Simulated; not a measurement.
# MnPt: what a guessed cell relaxes into, part 3 of 3

The task: take a trial cell of MnPt to zero force and stress.

DFT PBE, scalar-relativistic, plane waves, PAW.

## Step 5: Changed: ecutwfc 450 eV, dispersion d3bjatm, chi_scale 0.1

Input file input.yaml:

```yaml
crystal:
  lattice:
    - [0.0, 2.868748849, 2.868748849]
    - [2.868748849, 0.0, 2.868748849]
    - [2.868748849, 2.868748849, 0.0]
  atoms:
    - { symbol: Mn, position: [0.0, 0.0, 0.0], spin: 4.13 }
    - { symbol: Pt, position: [0.75, 0.75, 0.75], spin: 0.28 }
basis:
  ecutwfc: "450 eV"
kpoints:
  mp_grid: { grid: [16, 16, 16] }
hamiltonian:
  xc: pbe
  dispersion: d3bjatm
scf:
  occupations: { method: gaussian, width: 0.1 }
  initial_density: { chi_scale: 0.1 }
output:
  forces: true
  eigenvalues: true
  stress: true
magnetization:
  spin_polarized: true
```

Command:

```
dft run input.yaml --threads 1 --pin off --max-ram 2560MiB --backend cpu --events-out ev --progress --plain --runs-dir out
```

Log:

```text
Warning: RAYON_NUM_THREADS=1 ignored (pool sized by the plan → 1); use --threads N
Engine: dft, x86_64-unknown-linux-gnu
Pseudopotentials: kind: paw
Pseudopotential: Mn, paw, valence charge 15, recommended cutoff 420 eV (normal), Mn.paw
Pseudopotential: Pt, paw, valence charge 18, recommended cutoff 420 eV (normal), Pt.paw
Functional definition: PBE
  parameter kappa = 0.804
  parameter beta = 0.06672455060314922
  exchange = pbe_x(kappa = kappa, mu = beta*pi^2/3)
  correlation = pbe_c(beta = beta)
Crystal: 2 atoms, lattice volume = 47.218 Å³
Basis set: ecut = 450 eV, 965 PW (Γ), exchange–correlation on 60×60×60 points (8 copies of the dense FFT grid, shifted against one another)
Bands: 23, of which v1, the nominal top of the filled ones, is band 17 counted from 1 (16 counted from 0)
Symmetry: 24 space group operations
Space group: F-43m (ITA 216), of the structure as read, at distance tolerance 3.6e-5 Å
Magnetic group: BNS 216.74 (UNI 1576), of the structure as read, at distance tolerance 3.6e-5 Å
k-points: 145 of 4096 (time reversal used)
Non-local potential: Mn, projectors of the file, l = 0: 3, l = 1: 2, l = 2: 3, l = 3: 1
Non-local potential: Pt, projectors of the file, l = 0: 3, l = 1: 2, l = 2: 2, l = 3: 1
PAW form: soft (Blöchl's): semilocal exchange-correlation on the pseudo side does not see the compensation charge
PAW one-centre angular grid: Mn, 590 points (default); XC on 64 Gauss nodes
PAW one-centre angular grid: Pt, 590 points (default); XC on 64 Gauss nodes
Initial density: superposition of atomic densities (chi_scale 0.1, normalization cell)
Starting moments: Σ|m| = 4.41 μB on 2 of 2 sites
Initial wavefunctions: pseudopotential atomic-orbital guess
Functional: x = pbe(κ = 0.804, μ = 0.2195149727645171), c = pbe(β = 0.06672455060314922)
iter 1 solved again at ethr=2.11e-3 eV; its pass at ethr=3.10e-3 eV (dr2=6.98e-1 eV) is discarded
SCF iter   1: F=—  HF=-16420.910376 eV  |F-HF|=—  |Δ(HF+E_count)|=         —  Δρ=2.27e-2 (↑2.27e-2 ↓2.26e-2)  dr2=7.05e-1  dr2_m=3.91e-2  M=4.409 μB ∫|m|=4.409 μB  β_m=0.30  ethr=2.11e-3  ⟨swp⟩=1.0  Hψ=34273  notcnv=0
Mixer restart at iter 1: flushing history
preconditioner: auto → Kerker (q_TF=auto, 2.570 Å⁻¹)  [metal: Δε(μ)=0.010 eV  Ē_g=6.821 eV  σ=0.100 eV  W_gap=0.06  n_scr=14 (ndim 8)  ℏωp=22.3 eV  f_vac=0.020  D(μ)=2.11/eV (n_scr^D=14)]
spin=Collinear: Kerker preconditioning applied to the charge; magnetization (m = ρ↑ − ρ↓) channel mixes plain (no charge-response kernel on spin).
SCF iter   2: F=—  HF=-16420.982429 eV  |F-HF|=—  |Δ(HF+E_count)|=   7.21e-2  Δρ=1.65e-2 (↑1.65e-2 ↓1.61e-2)  dr2=3.29e-1  dr2_m=2.75e-2  M=4.470 μB ∫|m|=4.470 μB  β_m=0.62  ethr=2.11e-3  ⟨swp⟩=2.0  Hψ=8481  notcnv=0
SCF iter   3: F=—  HF=-16421.191471 eV  |F-HF|=—  |Δ(HF+E_count)|=   2.09e-1  Δρ=4.05e-3 (↑4.05e-3 ↓3.84e-3)  dr2=3.46e-2  dr2_m=1.02e-3  M=4.550 μB ∫|m|=4.550 μB  β_m=0.78  ethr=9.97e-4  ⟨swp⟩=2.9  Hψ=12891  notcnv=0  defer=260
SCF iter   4: F=—  HF=-16421.190750 eV  |F-HF|=—  |Δ(HF+E_count)|=   7.21e-4  Δρ=3.10e-3 (↑3.10e-3 ↓1.74e-3)  dr2=1.45e-2  dr2_m=6.95e-4  M=4.559 μB ∫|m|=4.559 μB  β_m=0.79  ethr=1.05e-4  ⟨swp⟩=2.5  Hψ=11535  notcnv=0  defer=314
SCF iter   5: F=—  HF=-16421.188242 eV  |F-HF|=—  |Δ(HF+E_count)|=   2.51e-3  Δρ=2.74e-3 (↑2.74e-3 ↓1.10e-3)  dr2=4.10e-3  dr2_m=4.12e-4  M=4.545 μB ∫|m|=4.546 μB  β_m=0.78  ethr=4.40e-5  ⟨swp⟩=2.0  Hψ=11061  notcnv=0  defer=317
SCF iter   6: F=—  HF=-16421.188621 eV  |F-HF|=—  |Δ(HF+E_count)|=   3.79e-4  Δρ=8.64e-4 (↑8.64e-4 ↓5.12e-4)  dr2=7.36e-4  dr2_m=4.55e-5  M=4.552 μB ∫|m|=4.553 μB  β_m=0.89  ethr=1.24e-5  ⟨swp⟩=2.5  Hψ=10321  notcnv=0  defer=317
SCF iter   7: F=—  HF=-16421.188920 eV  |F-HF|=—  |Δ(HF+E_count)|=   2.99e-4  Δρ=1.55e-4 (↑1.22e-4 ↓1.55e-4)  dr2=5.10e-5  dr2_m=3.24e-7  M=4.553 μB ∫|m|=4.554 μB  β_m=0.90  ethr=2.23e-6  ⟨swp⟩=2.2  Hψ=9514  notcnv=0  defer=315
SCF iter   8: F=—  HF=-16421.188970 eV  |F-HF|=—  |Δ(HF+E_count)|=   4.97e-5  Δρ=1.32e-4 (↑7.28e-5 ↓1.32e-4)  dr2=2.21e-5  dr2_m=5.35e-7  M=4.553 μB ∫|m|=4.554 μB  β_m=0.95  ethr=1.54e-7  ⟨swp⟩=2.2  Hψ=8317  notcnv=0  defer=315
SCF iter   9: F=—  HF=-16421.188981 eV  |F-HF|=—  |Δ(HF+E_count)|=   1.07e-5  Δρ=7.77e-5 (↑7.77e-5 ↓3.71e-5)  dr2=4.68e-6  dr2_m=4.30e-7  M=4.552 μB ∫|m|=4.553 μB  β_m=0.98  ethr=6.69e-8  ⟨swp⟩=2.0  Hψ=9133  notcnv=0  defer=315
SCF iter  10: F=—  HF=-16421.188981 eV  |F-HF|=—  |Δ(HF+E_count)|=   9.33e-7  Δρ=1.68e-5 (↑1.68e-5 ↓1.16e-5)  dr2=3.69e-7  dr2_m=1.49e-8  M=4.553 μB ∫|m|=4.553 μB  β_m=0.99  ethr=1.42e-8  ⟨swp⟩=2.2  Hψ=8931  notcnv=0  defer=315
SCF iter  11: F=—  HF=-16421.188982 eV  |F-HF|=—  |Δ(HF+E_count)|=   1.93e-7  Δρ=5.19e-6 (↑3.54e-6 ↓5.19e-6)  dr2=5.33e-8  dr2_m=4.10e-10  M=4.553 μB ∫|m|=4.553 μB  β_m=0.99  ethr=1.12e-9  ⟨swp⟩=2.0  Hψ=8899  notcnv=0  defer=315
SCF iter  12: F=-16421.188982 eV  HF=-16421.188982 eV  |F-HF|=1.89e-9  |Δ(HF+E_count)|=   6.88e-9  Δρ=2.31e-6 (↑2.31e-6 ↓1.56e-6)  dr2=3.72e-9  dr2_m=1.09e-9  M=4.553 μB ∫|m|=4.553 μB  ethr=1.61e-10  ⟨swp⟩=4.5  Hψ=23882  notcnv=0
SCF 1 converged in 12 iterations: F = -16421.188982 eV  dr2 = 3.72e-9
SCF converged after 12 iterations
Magnetization: 4.5526 μB (18.7763 up, 14.2237 down)
Absolute magnetization: 4.5535 μB (∫|ρ↑−ρ↓|, with the PAW one-centre terms)
Spin contamination: 0.0850 ħ² per cell (⟨S²⟩ above its minimum at these occupations)
Per-site moments (μB) at R_I (Å): [(3.815391923430952, 1.0248188693784395), (0.2779651821439502, 1.0248188693784395)]
Free energy (F): -16421.188982 eV
Harris-Foulkes:  -16421.188982 eV  (|F-HF|=1.89e-9)
Internal energy: -16421.181523 eV  (E = F + TS)
E sigma→0 (E₀):  -16421.185252 eV
Entropy (-TS):   -0.007459 eV (-3.729 meV/atom)
Fermi energy:    10.219421 eV
--- Per-component energies (eV) ---
  E_band       = -656.465681
  E_kinetic    = 938.593209
  E_local      = -4945.993599  (includes V_loc(G=0)·N_el)
  E_nonlocal   = 450.647973
  E_hartree    = 1970.021638
  E_xc         = -371.914301
  E_vxc        = -443.298773  (∫ρ·V_xc dr)
  E_paw        = -10759.705341  (= ΣΔE_a)
  E_vpaw       = -596.462056  (= ΣTr[D̂ρ^β])
  E_aug_tail   = 0.000268  (compensation charges beyond the density's cutoff)
  E_ewald      = -3702.040163
  E_disp       = -0.791206  (pairwise vdW)
  E_smearing   = -0.007459  (= −TS)
  E_closure    = 0.000000  (closes the sum)
  Σ components = -16421.188982   (vs F -16421.188982, Δ=0.00e0)
--- Forces (eV/Å), atoms counted from 1 ---
  atom   1  Mn    -0.00000000     0.00000000    -0.00000000
  atom   2  Pt     0.00000000    -0.00000000    -0.00000000
  max |Σ_I F_I| component: 3.01e-17 eV/Å
--- Stress (GPa, compression-positive) ---
       -2.575495       0.000000       0.000000
       -0.000000      -2.575495      -0.000000
        0.000000      -0.000000      -2.575495
  P = ⅓ Tr σ = -2.5755 GPa (-25.755 kbar)
--- Band table (eV; the first three rows and the last of 290) ---
  k-point 0 ↑: bands = ["-87.4084", "-70.8898", "-41.6926", "-41.6926", "-41.6926", "-39.6252", "-39.6252", "-39.6252", "3.8763", "6.6208", "6.6208", "6.7502", "6.7502", "6.7502", "8.5234", "8.5234", "8.5234", "9.7160", "9.7160", "20.2348", "20.2348", "20.2348", "21.0664"]
  k-point 1 ↑: bands = ["-87.4084", "-70.8898", "-41.6928", "-41.6928", "-41.6927", "-39.6253", "-39.6250", "-39.6250", "3.9342", "6.5713", "6.5713", "6.7494", "6.8165", "6.8165", "8.4990", "8.5176", "8.5176", "9.7166", "9.7166", "19.0590", "19.9735", "19.9735", "20.9094"]
  k-point 2 ↑: bands = ["-87.4084", "-70.8898", "-41.6933", "-41.6933", "-41.6927", "-39.6257", "-39.6246", "-39.6246", "4.1048", "6.5101", "6.5101", "6.7486", "6.9223", "6.9223", "8.4323", "8.5067", "8.5067", "9.7169", "9.7169", "17.4978", "19.4752", "19.4752", "20.6395"]
  k-point 144 ↓: bands = ["-87.2286", "-66.6272", "-41.4809", "-41.4800", "-41.4739", "-35.4586", "-35.4500", "-35.4493", "7.1828", "7.2235", "7.3417", "8.0030", "8.0899", "8.3880", "10.6619", "11.1321", "12.6148", "12.7687", "12.9412", "13.1822", "13.5758", "13.8292", "22.4011"]
```

It took 68 s on 1 thread of Intel Xeon at 2.50GHz (Skylake/Cascade Lake), shared host; peak memory 0.63 GiB.

```csv
run,ending,energy change,pressure (GPa),gap (eV),abs. moment (μB),force (eV/Å),cycles,time
step 4,converged,0,0.0,0.00,4.55,0.00,-,5.9 min
variant,converged,-396.4 meV/atom (dispersion and other settings together),-2.6,0.00,4.55,0.00,12,68 s
```


## Step 6: Outcome

This closing draws on all 3 parts. Changes of volume or cell count from the first structure of part 1.

| quantity | value |
| --- | --- |
| symmetry at the end (tolerance 0.05 Å) | space group F-43m (No. 216) |
| conventional cell | a = 5.737 Å, b = 5.737 Å, c = 5.737 Å, α = 90.00°, β = 90.00°, γ = 90.00° |
| volume | 23.61 Å³/atom |
| energy over the elements | +0.74 eV/atom |
| gap on the mesh | none (metal) |
| total moment | 4.55 μB/cell |

The space group F-43m (No. 216) is kept, and the volume per atom grows by 29.1 % from the first guess. The formation energy is positive, so the separate elements lie lower. No finished test with a distortion of lower symmetry is shown, so the end may be a saddle point. The runs treat Pt without spin-orbit coupling. Other magnetic orders were not searched.
